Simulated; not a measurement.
A first try at a relaxation of cell and ions of CaSb2, space group P2_1/m, using the program's Python interface.

The script, `vcrelax_casb2.py`:
```python
"""Relax cell and ions of CaSb2."""

import dft as az
from ase import Atoms
from ase.io import write
from ase.neighborlist import neighbor_list
import matplotlib.pyplot as plt
import numpy as np

def edges_and_angles(cell):
    cell = np.asarray(cell)
    a, b, c = np.linalg.norm(cell, axis=1)
    cosines = cell[1] @ cell[2] / (b * c), cell[0] @ cell[2] / (a * c), cell[0] @ cell[1] / (a * b)
    return (a, b, c, *np.degrees(np.arccos(cosines)))

cell = (
    az.Lattice.of((4.69673, 0.0, 0.0), (0.0, 4.2708, 0.0), (-2.0293, 0.0, 8.7693))
    .atom("Ca", (0.40929, 0.25, 0.28778))
    .atom("Ca", (0.59071, 0.75, 0.71222))
    .atom("Sb", (0.80039, 0.25, 0.01947))
    .atom("Sb", (0.19961, 0.75, 0.98053))
    .atom("Sb", (0.04999, 0.25, 0.61697))
    .atom("Sb", (0.95001, 0.75, 0.38303))
)

# shape and ions at fixed volume
job = (
    cell.calculation()
    .functional("pbesol")
    .pseudopotentials("paw")
    .kpoints(6, 6, 4)
    .occupations(az.OccupationsMethod.FIXED)
    .relax(force_tolerance=0.005, max_steps=40, fix_cell=["volume"])
)
steps = []


def collect(event):
    if event["event"] == "relax_step":
        steps.append(event["data"])


result = job.session().plan().execute(on_event=collect)
data = result.report
for s in steps:
    flag = "" if s["accepted"] else "  (rejected)"
    print("step %2d  E = %.5f eV  largest force component = %.4f eV/A%s" % (s["step"], s["lagrangian_ev"], s["allowed_force_max_ev_ang"], flag))

first, last = steps[0], steps[-1]
symbols = [site.symbol for site in result.lattice.sites]
print(f"energy gained {first['lagrangian_ev'] - last['lagrangian_ev']:.4f} eV in {len(steps) - 1} steps")
for label, vectors in (("before", first["cell_ang"]), ("after", result.lattice.cell_ang)):
    print(label, "a b c (A) {:.4f} {:.4f} {:.4f}  angles {:.2f} {:.2f} {:.2f}".format(*edges_and_angles(vectors)), f" V = {abs(np.linalg.det(vectors)):.3f} A^3")
print("final stress xx yy zz (GPa, compression positive):", np.round(np.diag(data["stress_gpa"]), 3) + 0.0)

fig, (top, bottom) = plt.subplots(2, 1, sharex=True, figsize=(4.5, 4))
top.plot([s["lagrangian_ev"] - last["lagrangian_ev"] for s in steps], "o-")
top.set_ylabel("E - E(final) (eV)")
bottom.semilogy([max(s["allowed_force_max_ev_ang"], 1e-6) for s in steps], "s-")
bottom.set(xlabel="step", ylabel="largest force (eV/A)")
fig.tight_layout()
fig.savefig("relax.png", dpi=100)

final = Atoms(symbols, positions=last["positions_ang"], cell=result.lattice.cell_ang, pbc=True)
i, j, d = neighbor_list("ijd", final, 4.5)
print("neighbours within 1.2 times the shortest distance of each atom (A)")
for atom in range(len(final)):
    near = [m for m in np.argsort(d) if i[m] == atom]
    shell = [m for m in near if d[m] < 1.2 * d[near[0]]]
    print(f"{symbols[atom]}{atom} ({len(shell)}):", ", ".join(f"{symbols[j[m]]} {d[m]:.3f}" for m in shell))

relaxed = Atoms(symbols, positions=[site.position_ang for site in result.lattice.sites], cell=result.lattice.cell_ang, pbc=True)
write("relaxed.extxyz", relaxed, format="extxyz")

print("relaxed fractional positions")
for site in result.lattice.sites:
    print(f"  {site.symbol:2s}", " ".join(f"{v % 1:8.5f}" for v in np.round(site.position_frac, 5)))

n_atoms = len(data["lattice"]["sites"])
print("F =", round(data["free_energy_ev"], 4), "eV for", n_atoms, "atoms")
print("E(sigma -> 0) =", round(data["energy_sigma0_ev"], 4), "eV, TS =", round(data["entropy_ts_ev"], 5), "eV")
print("closed by", data["closed_by"], "after", data["n_iterations"], "iterations")
```

```console
$ python vcrelax_casb2.py
DeckWarning: basis.ecutwfc = 420 eV, auto-derived from the records' recommended cutoffs: set by Ca (normal level)
RunWarning: iter 1: σ=0 fill of 40 bands saw a band overlap (occupied 9.7074 eV > unoccupied 9.3129 eV) — on an unconverged iterate often a transient of an unconverged empty band; one that stands at [...]
RunWarning: the bands overlap at the fill by count (40 filled at each k-point of a channel): the highest filled level, 9.642921 eV at k-index 29, stands 0.3885 eV over the lowest empty one, 9.254410 [...]
step  1  E = -29223.64523 eV  largest force component = 0.0909 eV/A
step  2  E = -29223.65131 eV  largest force component = 0.0193 eV/A
step  3  E = -29223.65257 eV  largest force component = 0.0150 eV/A
step  4  E = -29223.65329 eV  largest force component = 0.0145 eV/A
step  5  E = -29223.58107 eV  largest force component = 0.3499 eV/A  (rejected)
step  6  E = -29223.65484 eV  largest force component = 0.0288 eV/A
step  7  E = -29223.65745 eV  largest force component = 0.1046 eV/A
step  8  E = -29223.64860 eV  largest force component = 0.1154 eV/A  (rejected)
step  9  E = -29223.66098 eV  largest force component = 0.0247 eV/A
step 10  E = -29223.66098 eV  largest force component = 0.0155 eV/A  (rejected)
step 11  E = -29223.66167 eV  largest force component = 0.0164 eV/A
step 12  E = -29223.66170 eV  largest force component = 0.0157 eV/A
step 13  E = -29223.66176 eV  largest force component = 0.0030 eV/A
step 14  E = -29223.66173 eV  largest force component = 0.0030 eV/A
energy gained 0.0165 eV in 13 steps
before a b c (A) 4.6967 4.2708 9.0010  angles 90.00 103.03 90.00  V = 175.902 A^3
after a b c (A) 4.7293 4.2819 9.0233  angles 90.00 105.71 90.00  V = 175.902 A^3
final stress xx yy zz (GPa, compression positive): [-1.952 -1.946 -1.96 ]
neighbours within 1.2 times the shortest distance of each atom (A)
Ca0 (9): Sb 3.269, Sb 3.269, Sb 3.305, Sb 3.312, Sb 3.312, Sb 3.348, Sb 3.453, Sb 3.466, Sb 3.466
Ca1 (9): Sb 3.269, Sb 3.269, Sb 3.305, Sb 3.312, Sb 3.312, Sb 3.348, Sb 3.453, Sb 3.466, Sb 3.466
Sb2 (6): Sb 2.920, Sb 2.920, Ca 3.305, Ca 3.348, Ca 3.466, Ca 3.466
Sb3 (6): Sb 2.920, Sb 2.920, Ca 3.305, Ca 3.348, Ca 3.466, Ca 3.466
Sb4 (7): Sb 2.974, Sb 2.974, Ca 3.269, Ca 3.269, Ca 3.312, Ca 3.312, Ca 3.453
Sb5 (7): Sb 2.974, Sb 2.974, Ca 3.269, Ca 3.269, Ca 3.312, Ca 3.312, Ca 3.453
relaxed fractional positions
  Ca  0.43697  0.25000  0.29008
  Ca  0.56303  0.75000  0.70992
  Sb  0.80418  0.25000  0.02067
  Sb  0.19582  0.75000  0.97933
  Sb  0.02132  0.25000  0.61692
  Sb  0.97868  0.75000  0.38308
F = -29223.6617 eV for 6 atoms
E(sigma -> 0) = -29223.6617 eV, TS = 0.0 eV
closed by deck_thresholds after 5 iterations
```
(Warnings from the package without file and line, shortened, repeats left out.)

No error stopped it. What is wrong with the input all the same?

The fault: fixed occupations, though the bands overlap at this level of theory. The change:

```diff
--- before
+++ after
@@ -31,3 +31,3 @@
     .kpoints(6, 6, 4)
-    .occupations(az.OccupationsMethod.FIXED)
+    .occupations("fermi_dirac", width=0.05)
     .relax(force_tolerance=0.005, max_steps=40, fix_cell=["volume"])
```

The mended script runs so:

Output of `python vcrelax_casb2.py`:
```text
DeckWarning: basis.ecutwfc = 420 eV, auto-derived from the records' recommended cutoffs: set by Ca (normal level)
step  1  E = -29223.67497 eV  largest force component = 0.2654 eV/A
step  2  E = -29223.69088 eV  largest force component = 0.0441 eV/A
step  3  E = -29223.69337 eV  largest force component = 0.0177 eV/A
step  4  E = -29223.69444 eV  largest force component = 0.0105 eV/A
step  5  E = -29223.69478 eV  largest force component = 0.0114 eV/A
step  6  E = -29223.69450 eV  largest force component = 0.0364 eV/A  (rejected)
step  7  E = -29223.69499 eV  largest force component = 0.0033 eV/A
step  8  E = -29223.69512 eV  largest force component = 0.0036 eV/A
step  9  E = -29223.69487 eV  largest force component = 0.0397 eV/A  (rejected)
step 10  E = -29223.69518 eV  largest force component = 0.0047 eV/A
step 11  E = -29223.69554 eV  largest force component = 0.0493 eV/A
step 12  E = -29223.69518 eV  largest force component = 0.0208 eV/A  (rejected)
step 13  E = -29223.69568 eV  largest force component = 0.0266 eV/A
step 14  E = -29223.69503 eV  largest force component = 0.0210 eV/A  (rejected)
step 15  E = -29223.69486 eV  largest force component = 0.0574 eV/A  (rejected)
step 16  E = -29223.69592 eV  largest force component = 0.0048 eV/A
step 17  E = -29223.69589 eV  largest force component = 0.0048 eV/A
energy gained 0.0209 eV in 16 steps
before a b c (A) 4.6967 4.2708 9.0010  angles 90.00 103.03 90.00  V = 175.902 A^3
after a b c (A) 4.7408 4.2526 9.0707  angles 90.00 105.87 90.00  V = 175.902 A^3
final stress xx yy zz (GPa, compression positive): [-2.366 -2.391 -2.371]
neighbours within 1.2 times the shortest distance of each atom (A)
Ca0 (9): Sb 3.274, Sb 3.274, Sb 3.301, Sb 3.301, Sb 3.328, Sb 3.369, Sb 3.423, Sb 3.423, Sb 3.518
Ca1 (9): Sb 3.274, Sb 3.274, Sb 3.301, Sb 3.301, Sb 3.328, Sb 3.369, Sb 3.423, Sb 3.423, Sb 3.518
Sb2 (8): Sb 2.977, Sb 2.977, Ca 3.328, Ca 3.369, Ca 3.423, Ca 3.423, Sb 3.433, Sb 3.433
Sb3 (8): Sb 2.977, Sb 2.977, Ca 3.328, Ca 3.369, Ca 3.423, Ca 3.423, Sb 3.433, Sb 3.433
Sb4 (7): Sb 2.976, Sb 2.976, Ca 3.274, Ca 3.274, Ca 3.301, Ca 3.301, Ca 3.518
Sb5 (7): Sb 2.976, Sb 2.976, Ca 3.274, Ca 3.274, Ca 3.301, Ca 3.301, Ca 3.518
relaxed fractional positions
  Ca  0.42725  0.25000  0.28840
  Ca  0.57275  0.75000  0.71160
  Sb  0.79158  0.25000  0.01734
  Sb  0.20842  0.75000  0.98266
  Sb  0.02757  0.25000  0.61784
  Sb  0.97243  0.75000  0.38216
F = -29223.6959 eV for 6 atoms
E(sigma -> 0) = -29223.6912 eV, TS = 0.00944 eV
closed by deck_thresholds after 5 iterations
```
(Warnings from the package without file and line.)

It writes `relaxed.extxyz`:
```text
6
Lattice="4.739390775979109 -2.5023783281409682e-33 -0.11650625436597921 -2.2754463986272255e-33 4.25256891546592 -8.367581783992582e-33 -2.265262001031779 -1.6100091683439145e-32 8.78330685918694" Properties=species:S:1:pos:R:3 pbc="T T T"
Ca       1.37162152       1.06314223       2.48334511
Ca       1.10250725       3.18942669       6.18345550
Sb       3.71234249       1.06314223       0.06006444
Sb      -1.23821371       3.18942669       8.60673616
Sb      -1.26891725       1.06314223       5.42348485
Sb       3.74304603       3.18942669       3.24331575
```

Absolute energies stand on the zero of these potentials, so only differences at equal settings mean something. A total without «per atom» is that of the whole cell that was run. Part of the cell is held or a pressure is applied, so the end point needn't be the zero-pressure lattice. Energies along a relaxation are free energies. The structure comes from a database of computed cells and needn't be a stable or known phase. Timing: 7.8 min on 1 thread of Arm Neoverse V2 (shared host), peak memory 0.77 GiB.
